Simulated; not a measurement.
# C₂H₉B₂N: single points with varied inputs, part 2 of 2

Gaussian basis; the settings change from run to run.

## Step 7: wB97X/6-31G*

Set apart from the defaults: high accuracy.

The input, in.yaml:

```yaml
crystal:
  periodic: [false, false, false]
  atoms:
    - {symbol: B, position_ang: [-0.931792, -0.269935, 1.552974]}
    - {symbol: N, position_ang: [-0.222414, -0.584487, 0.365675]}
    - {symbol: B, position_ang: [0.694907, -1.665537, 0.326764]}
    - {symbol: C, position_ang: [-0.418654, 0.240591, -0.832547]}
    - {symbol: C, position_ang: [0.542356, 1.410612, -0.872768]}
    - {symbol: H, position_ang: [-1.702431, 0.648134, 1.545748]}
    - {symbol: H, position_ang: [-0.749420, -0.927254, 2.531453]}
    - {symbol: H, position_ang: [1.272255, -1.903721, -0.696317]}
    - {symbol: H, position_ang: [0.869406, -2.316447, 1.310950]}
    - {symbol: H, position_ang: [-0.281710, -0.388781, -1.714691]}
    - {symbol: H, position_ang: [-1.449770, 0.600924, -0.842092]}
    - {symbol: H, position_ang: [1.577610, 1.060237, -0.875744]}
    - {symbol: H, position_ang: [0.382164, 2.012392, -1.770257]}
    - {symbol: H, position_ang: [0.404493, 2.054071, -0.000148]}
basis:
  gaussian: {orbitals: "6-31G*"}
hamiltonian: {xc: {name: wB97X}}
accuracy: high
output: {forces: true}
```

Command:

```bash
> dft run in.yaml --threads 4 --pin off --events-out ev --progress --plain --max-ram 10444MiB
```

Standard output:

```text
Functional definition: wB97X
  name "wB97X"
  cite "Chai & Head-Gordon, J. Chem. Phys. 128, 084106 (2008) doi:10.1063/1.2834918"
  cite "Becke, J. Chem. Phys. 107, 8554 (1997) doi:10.1063/1.475007"
  parameter omega = 0.3/bohr
  parameter cx = 0.157706
  parameter cx1 = 0.726479
  parameter cx2 = 1.04760
  parameter cx3 = -5.70635
  parameter cx4 = 13.2794
  parameter css1 = -4.33879
  parameter css2 = 18.2308
  parameter css3 = -31.7430
  parameter css4 = 17.2901
  parameter cos1 = 2.37031
  parameter cos2 = -11.3995
  parameter cos3 = 6.58405
  parameter cos4 = -3.78132
  # The coefficients of nought are those of the uniform gas.
  exchange = spin_sum(e_x_unif_sr(omega)*poly(b97_u_x, 1 - cx, cx1, cx2, cx3, cx4)) + cx*exact_x_sr(omega)
      + exact_x_lr(omega)
  correlation = spin_sum(e_c_pw_same_spin*poly(b97_u_same, 1, css1, css2, css3, css4))
      + integral(e_c_pw_opposite_spin*poly(b97_u_opposite, 1, cos1, cos2, cos3, cos4))
2300 factors; integrals over basis functions are off by at most 3.3e-9 eV
404 factors; integrals over basis functions are off by at most 1.7e-9 eV
mean field evaluation 1: about -5060.3507 eV, gradient 3.6e1 eV
mean field evaluation 2: about -5061.1252 eV, gradient 3.2e1 eV
mean field evaluation 4: about -5063.1075 eV, gradient 1.6e0 eV
mean field evaluation 8: about -5063.2831 eV, gradient 9.1e-2 eV
mean field evaluation 16: about -5063.2831 eV, gradient 3.2e-5 eV
mean field -5063.28309795 eV, -186.0722218331 hartree, gradient 7.3e-8 eV, S^2 0.000000; 0 other end points of the search recorded, 0 dependent functions left out
the calculation of the forces begins
reference -5063.28309538 eV, -186.0722217387 hartree; 19, 19 occupied and 74, 74 virtual orbitals, 2300 factors
Total energy: -5063.28309538 eV, -186.0722217387 hartree
Atom 0 at    -0.931792    -0.269935     1.552974 Å, force    -0.049894     0.028095     0.109910 eV/Å
Atom 1 at    -0.222414    -0.584487     0.365675 Å, force    -0.025364    -0.003013    -0.027331 eV/Å
Atom 2 at     0.694907    -1.665537     0.326764 Å, force     0.086588    -0.088545     0.006340 eV/Å
Atom 3 at    -0.418654     0.240591    -0.832547 Å, force    -0.095384    -0.065732    -0.050828 eV/Å
Atom 4 at     0.542356     1.410612    -0.872768 Å, force     0.071638     0.099452    -0.020057 eV/Å
Atom 5 at    -1.702431     0.648134     1.545748 Å, force    -0.061712     0.071926     0.004799 eV/Å
Atom 6 at    -0.749420    -0.927254     2.531453 Å, force     0.001829    -0.043211     0.088437 eV/Å
Atom 7 at     1.272255    -1.903721    -0.696317 Å, force     0.048867    -0.022559    -0.078201 eV/Å
Atom 8 at     0.869406    -2.316447     1.310950 Å, force     0.026123    -0.063837     0.070469 eV/Å
Atom 9 at    -0.281710    -0.388781    -1.714691 Å, force     0.001052    -0.039504    -0.085645 eV/Å
Atom 10 at    -1.449770     0.600924    -0.842092 Å, force    -0.085291     0.033050    -0.020911 eV/Å
Atom 11 at     1.577610     1.060237    -0.875744 Å, force     0.099553    -0.030555    -0.000963 eV/Å
Atom 12 at     0.382164     2.012392    -1.770257 Å, force    -0.006423     0.061495    -0.078555 eV/Å
Atom 13 at     0.404493     2.054071    -0.000148 Å, force    -0.011582     0.062939     0.082536 eV/Å
Dipole moment:    -0.028548     0.188195    -0.251223 e Å
```

It took 10 s on 4 threads of AMD EPYC 7B13, shared host; peak memory 0.64 GiB.

Largest force 0.126 eV/Å, dipole 1.51 D.

## Step 8: RPBE/aug-pcseg-2

Options: D3(BJ) dispersion, high accuracy.

in.yaml, as its differences from that of step 7:

```diff
@@ -18,4 +18,4 @@
 basis:
-  gaussian: {orbitals: "6-31G*"}
-hamiltonian: {xc: {name: wB97X}}
+  gaussian: {orbitals: aug-pcseg-2}
+hamiltonian: {xc: {name: RPBE}, dispersion: d3bj}
 accuracy: high
```

Launched as before.

Standard output:

```text
Functional definition: RPBE
  name "RPBE"
  cite "Hammer, Hansen & Nørskov, Phys. Rev. B 59, 7413 (1999) doi:10.1103/PhysRevB.59.7413"
  cite "Perdew, Burke & Ernzerhof, Phys. Rev. Lett. 77, 3865 (1996) doi:10.1103/PhysRevLett.77.3865"
  parameter kappa = 0.804
  parameter beta = 0.06672455060314922
  exchange = rpbe_x(kappa = kappa, mu = beta*pi^2/3)
  correlation = pbe_c(beta = beta)
6393 factors; integrals over basis functions are off by at most 3.4e-9 eV
mean field evaluation 1: about -5050.4343 eV, gradient 8.2e1 eV
mean field evaluation 2: about -5000.0172 eV, gradient 1.6e2 eV
mean field evaluation 4: about -5065.9850 eV, gradient 1.7e1 eV
mean field evaluation 8: about -5066.5874 eV, gradient 2.9e-1 eV
mean field evaluation 16: about -5066.5876 eV, gradient 6.0e-5 eV
mean field -5066.58763081 eV, -186.1936611758 hartree, gradient 9.4e-8 eV, S^2 0.000000; 0 other end points of the search recorded, 0 dependent functions left out
the calculation of the forces begins
reference -5066.58763956 eV, -186.1936614974 hartree; 19, 19 occupied and 418, 418 virtual orbitals, 6393 factors
Total energy: -5067.87589023 eV, -186.2410038364 hartree
Atom 0 at    -0.931792    -0.269935     1.552974 Å, force    -0.162735     0.081590     0.273520 eV/Å
Atom 1 at    -0.222414    -0.584487     0.365675 Å, force     0.003726    -0.033600     0.045916 eV/Å
Atom 2 at     0.694907    -1.665537     0.326764 Å, force     0.218400    -0.245124    -0.014111 eV/Å
Atom 3 at    -0.418654     0.240591    -0.832547 Å, force    -0.157236     0.031361    -0.244890 eV/Å
Atom 4 at     0.542356     1.410612    -0.872768 Å, force     0.108415     0.114068     0.013604 eV/Å
Atom 5 at    -1.702431     0.648134     1.545748 Å, force    -0.077503     0.098800    -0.012267 eV/Å
Atom 6 at    -0.749420    -0.927254     2.531453 Å, force     0.027332    -0.074776     0.093018 eV/Å
Atom 7 at     1.272255    -1.903721    -0.696317 Å, force     0.055716    -0.015071    -0.112566 eV/Å
Atom 8 at     0.869406    -2.316447     1.310950 Å, force     0.008904    -0.058849     0.107202 eV/Å
Atom 9 at    -0.281710    -0.388781    -1.714691 Å, force     0.038221    -0.118875    -0.155210 eV/Å
Atom 10 at    -1.449770     0.600924    -0.842092 Å, force    -0.185629     0.070405     0.012324 eV/Å
Atom 11 at     1.577610     1.060237    -0.875744 Å, force     0.192545    -0.077453     0.003177 eV/Å
Atom 12 at     0.382164     2.012392    -1.770257 Å, force    -0.037540     0.115354    -0.181382 eV/Å
Atom 13 at     0.404493     2.054071    -0.000148 Å, force    -0.032616     0.112168     0.171666 eV/Å
Dipole moment:    -0.029872     0.207464    -0.274763 e Å
```

Wall time 60 s (4 threads of AMD EPYC 7B13, shared host); peak memory 5.1 GiB.

Largest force 0.329 eV/Å, dipole 1.66 D.

## Step 9: PBE-QIDH/pcseg-2

Options: atoms shaken by 0.03 Å, a point charge of 1.00 e beside it.

The input, in.yaml:

```yaml
crystal:
  periodic: [false, false, false]
  atoms:
    - {symbol: B, position_ang: [-0.888806, -0.234377, 1.567926]}
    - {symbol: N, position_ang: [-0.192700, -0.526448, 0.381482]}
    - {symbol: B, position_ang: [0.705716, -1.612312, 0.355939]}
    - {symbol: C, position_ang: [-0.428616, 0.259496, -0.855269]}
    - {symbol: C, position_ang: [0.575746, 1.451905, -0.877902]}
    - {symbol: H, position_ang: [-1.663226, 0.644624, 1.537229]}
    - {symbol: H, position_ang: [-0.792479, -0.938285, 2.497530]}
    - {symbol: H, position_ang: [1.230725, -1.921762, -0.689613]}
    - {symbol: H, position_ang: [0.833491, -2.275098, 1.288405]}
    - {symbol: H, position_ang: [-0.292110, -0.362158, -1.713050]}
    - {symbol: H, position_ang: [-1.462716, 0.629171, -0.867007]}
    - {symbol: H, position_ang: [1.574657, 1.077623, -0.847356]}
    - {symbol: H, position_ang: [0.376554, 2.029895, -1.811817]}
    - {symbol: H, position_ang: [0.440445, 2.055815, -0.038900]}
basis:
  gaussian: {orbitals: pcseg-2, point_charges: [{charge: 1.00, position_ang: [4.567, -0.890, 0.613]}]}
hamiltonian: {xc: {name: PBE-QIDH}}
output: {forces: true}
```

Launched as before.

Standard output:

```text
Functional definition: PBE-QIDH
  name "PBE-QIDH"
  cite "Brémond, Sancho-García, Pérez-Jiménez & Adamo, J. Chem. Phys. 141, 031101 (2014) doi:10.1063/1.4890314"
  cite "Perdew, Burke & Ernzerhof, Phys. Rev. Lett. 77, 3865 (1996) doi:10.1103/PhysRevLett.77.3865"
  parameter a = 3^(-1/3)
  parameter c = 1/3
  exchange = (1 - a)*pbe_x + a*exact_x
  correlation = (1 - c)*pbe_c + c*(mp2_os + mp2_ss)
1601 factors; integrals over basis functions are off by at most 9.4e-4 eV
mean field evaluation 1: about -5046.0277 eV, gradient 4.6e1 eV
mean field evaluation 2: about -5046.2330 eV, gradient 4.6e1 eV
mean field evaluation 4: about -5050.9730 eV, gradient 5.8e0 eV
mean field evaluation 8: about -5051.0455 eV, gradient 3.0e-1 eV
mean field evaluation 16: about -5051.0457 eV, gradient 6.6e-5 eV
mean field -5051.04571393 eV, -185.6225062653 hartree, gradient 3.6e-6 eV, S^2 0.000000; 0 other end points of the search recorded, 0 dependent functions left out
5 core orbitals not correlated: weight in the atoms' cores, before any rotation towards them, 1.000 or more for the frozen orbitals, at most 0.000 for the correlated occupied ones
reference -5051.04573273 eV, -185.6225069562 hartree; 14, 14 occupied and 257, 257 virtual orbitals, 1601 factors
second order -23.26674417 eV of doubles, -0.00000000 eV of singles
the calculation of the forces begins
Total energy: -5058.80131412 eV, -185.9075193154 hartree
Atom 0 at    -0.888806    -0.234377     1.567926 Å, force    -0.781977     0.014243    -0.030404 eV/Å
Atom 1 at    -0.192700    -0.526448     0.381482 Å, force     0.532755    -0.293017    -1.058551 eV/Å
Atom 2 at     0.705716    -1.612312     0.355939 Å, force    -0.637830     0.146688    -1.301659 eV/Å
Atom 3 at    -0.428616     0.259496    -0.855269 Å, force     0.648461     1.205111     1.317865 eV/Å
Atom 4 at     0.575746     1.451905    -0.877902 Å, force    -1.755003    -1.172811    -2.213889 eV/Å
Atom 5 at    -1.663226     0.644624     1.537229 Å, force    -0.205354     0.446013     0.131840 eV/Å
Atom 6 at    -0.792479    -0.938285     2.497530 Å, force     0.324833    -0.125116     0.371474 eV/Å
Atom 7 at     1.230725    -1.921762    -0.689613 Å, force     0.163911     0.282419     0.244125 eV/Å
Atom 8 at     0.833491    -2.275098     1.288405 Å, force     0.348250    -0.380894     0.948365 eV/Å
Atom 9 at    -0.292110    -0.362158    -1.713050 Å, force     0.134117    -0.407390    -0.380917 eV/Å
Atom 10 at    -1.462716     0.629171    -0.867007 Å, force     0.475167    -0.142953     0.128670 eV/Å
Atom 11 at     1.574657     1.077623    -0.847356 Å, force     0.698860    -0.245160    -0.286520 eV/Å
Atom 12 at     0.376554     2.029895    -1.811817 Å, force     0.522077    -0.332310     0.888806 eV/Å
Atom 13 at     0.440445     2.055815    -0.038900 Å, force    -0.375456     1.058914     1.254810 eV/Å
Dipole moment:    -0.349594     0.291998    -0.253406 e Å
```

Run time: 14 s. Hardware: 4 threads of AMD EPYC 7B13, shared host; peak memory 0.95 GiB.

Largest force 3.059 eV/Å, dipole 2.50 D.

## Step 10: r2SCANh/def2-mTZVP

Set apart from the defaults: coordinates scaled by 1.12, D4 dispersion, the search for lower states set to off.

The input, in.yaml:

```yaml
crystal:
  periodic: [false, false, false]
  atoms:
    - {symbol: B, position_ang: [-1.043607, -0.302327, 1.739331]}
    - {symbol: N, position_ang: [-0.249103, -0.654626, 0.409556]}
    - {symbol: B, position_ang: [0.778296, -1.865402, 0.365975]}
    - {symbol: C, position_ang: [-0.468893, 0.269462, -0.932452]}
    - {symbol: C, position_ang: [0.607439, 1.579886, -0.977501]}
    - {symbol: H, position_ang: [-1.906722, 0.725910, 1.731238]}
    - {symbol: H, position_ang: [-0.839351, -1.038524, 2.835227]}
    - {symbol: H, position_ang: [1.424925, -2.132168, -0.779875]}
    - {symbol: H, position_ang: [0.973735, -2.594421, 1.468264]}
    - {symbol: H, position_ang: [-0.315515, -0.435435, -1.920453]}
    - {symbol: H, position_ang: [-1.623743, 0.673034, -0.943143]}
    - {symbol: H, position_ang: [1.766924, 1.187465, -0.980833]}
    - {symbol: H, position_ang: [0.428024, 2.253880, -1.982688]}
    - {symbol: H, position_ang: [0.453032, 2.300559, -0.000165]}
basis:
  gaussian: {orbitals: def2-mTZVP}
hamiltonian: {xc: {name: r2SCANh}, dispersion: d4}
scf: {lower_state_search: off}
output: {forces: true}
```

Launched as before.

Standard output:

```text
Functional definition: r2SCANh
  name "r2SCANh"
  cite "Bursch, Neugebauer, Ehlert & Grimme, J. Chem. Phys. 156, 134105 (2022) doi:10.1063/5.0086040"
  cite "Furness, Kaplan, Ning, Perdew & Sun, J. Phys. Chem. Lett. 11, 8208 (2020) doi:10.1021/acs.jpclett.0c02405"
  cite "Furness, Kaplan, Ning, Perdew & Sun, J. Phys. Chem. Lett. 11, 9248 (2020) doi:10.1021/acs.jpclett.0c03077"
  parent r2scan
  parameter a = 0.1
  parameter k0 = 0.174
  parameter k1 = 0.065
  parameter a1 = 4.9479
  exchange = (1 - a)*r2scan_x(k0 = k0, k1 = k1, a1 = a1) + a*exact_x
  correlation = r2scan_c
these checks for a lower state are left out or cut short: stability, starts, cluster_reference, orbital_swaps, neighbouring_geometries, increment
1188 factors; integrals over basis functions are off by at most 1.1e-3 eV
mean field evaluation 1: about -5051.3330 eV, gradient 5.5e1 eV
mean field evaluation 2: about -5034.1654 eV, gradient 9.6e1 eV
mean field evaluation 4: about -5058.4279 eV, gradient 6.2e0 eV
mean field evaluation 8: about -5058.6004 eV, gradient 4.6e-1 eV
mean field evaluation 16: about -5058.6009 eV, gradient 5.5e-5 eV
mean field -5058.60088544 eV, -185.9001536972 hartree, gradient 3.8e-6 eV, S^2 0.000000; 0 other end points of the search recorded, 0 dependent functions left out
the calculation of the forces begins
reference -5058.60090060 eV, -185.9001542540 hartree; 19, 19 occupied and 103, 103 virtual orbitals, 1188 factors
Total energy: -5058.67079718 eV, -185.9027229060 hartree
Atom 0 at    -1.043607    -0.302327     1.739331 Å, force     0.893413    -0.323641    -1.620110 eV/Å
Atom 1 at    -0.249103    -0.654626     0.409556 Å, force     0.226731    -0.421654     0.785880 eV/Å
Atom 2 at     0.778296    -1.865402     0.365975 Å, force    -1.183430     1.458249    -0.055595 eV/Å
Atom 3 at    -0.468893     0.269462    -0.932452 Å, force    -0.048175     0.000623    -0.063889 eV/Å
Atom 4 at     0.607439     1.579886    -0.977501 Å, force     0.107306    -0.044662     0.192498 eV/Å
Atom 5 at    -1.906722     0.725910     1.731238 Å, force     1.656088    -1.932400    -0.080184 eV/Å
Atom 6 at    -0.839351    -1.038524     2.835227 Å, force    -0.311069     1.340507    -2.168679 eV/Å
Atom 7 at     1.424925    -2.132168    -0.779875 Å, force    -1.273028     0.580230     2.127376 eV/Å
Atom 8 at     0.973735    -2.594421     1.468264 Å, force    -0.461076     1.470083    -2.055030 eV/Å
Atom 9 at    -0.315515    -0.435435    -1.920453 Å, force    -0.280187     1.758642     2.679130 eV/Å
Atom 10 at    -1.623743     0.673034    -0.943143 Å, force     3.034144    -1.049977     0.202789 eV/Å
Atom 11 at     1.766924     1.187465    -0.980833 Å, force    -3.053537     0.926766     0.014150 eV/Å
Atom 12 at     0.428024     2.253880    -1.982688 Å, force     0.362415    -1.822038     2.552962 eV/Å
Atom 13 at     0.453032     2.300559    -0.000165 Å, force     0.330402    -1.940728    -2.511298 eV/Å
Dipole moment:    -0.022552     0.188686    -0.243892 e Å
Checks for a lower state left out: stability, starts, cluster_reference, orbital_swaps, neighbouring_geometries, increment
```

Wall time 1.9 s (4 threads of AMD EPYC 7B13, shared host).

Largest force 3.217 eV/Å, dipole 1.49 D.

## Step 11: The runs in one table

| level | charge | multiplicity | geometry | functions | energy (eV) | time |
| --- | --- | --- | --- | --- | --- | --- |
| PBE-QIDH/6-31G* | 0 | 1 | relaxed | 93 | -5055.461 | 2.9 s |
| B97/def2-SVP | 0 | 1 | shaken | 115 | -5049.487 | 0.75 s |
| r2SCAN0/def2-TZVPP | 0 | 1 | relaxed | 281 | -5064.663 | 6 s |
| B97/6-31G* | 0 | 1 | relaxed | 93 | -5063.008 | 2.6 s |
| B97M-V/aug-pcseg-2 | 0 | 1 | relaxed | 437 | -5066.543 | 99 s |
| wB97X/6-31G* | 0 | 1 | relaxed | 93 | -5063.283 | 10 s |
| RPBE/aug-pcseg-2 | 0 | 1 | relaxed | 437 | -5067.876 | 60 s |
| PBE-QIDH/pcseg-2 | 0 | 1 | shaken, point charge | 276 | -5058.801 | 14 s |
| r2SCANh/def2-mTZVP | 0 | 1 | scaled | 122 | -5058.671 | 1.9 s |

## Step 12: Summary of results

The summary covers parts 1 to 2.

```
                                         quantity                     value
                                             runs                         9
                                         quickest      B97/def2-SVP, 0.75 s
                                          slowest  B97M-V/aug-pcseg-2, 99 s
spread of total energies, same state and geometry                   12.4 eV
                  dipole, same state and geometry            1.51 to 1.66 D
```

In words: B97M-V/aug-pcseg-2 took 131 times as long as B97/def2-SVP. The jobs differ in tasks and options as well as level. Total energies at one charge and spin differ by 12 eV between levels, so only differences within one level mean anything. At the PBE0-D4/def2-TZVP geometry and in the same state, runs without warnings or point charges leave forces up to 0.34 eV/Å (B97/6-31G*), against 3.2 eV/Å where the atoms were moved. At that geometry and state the dipole changes by 10 % between the lowest and highest value.
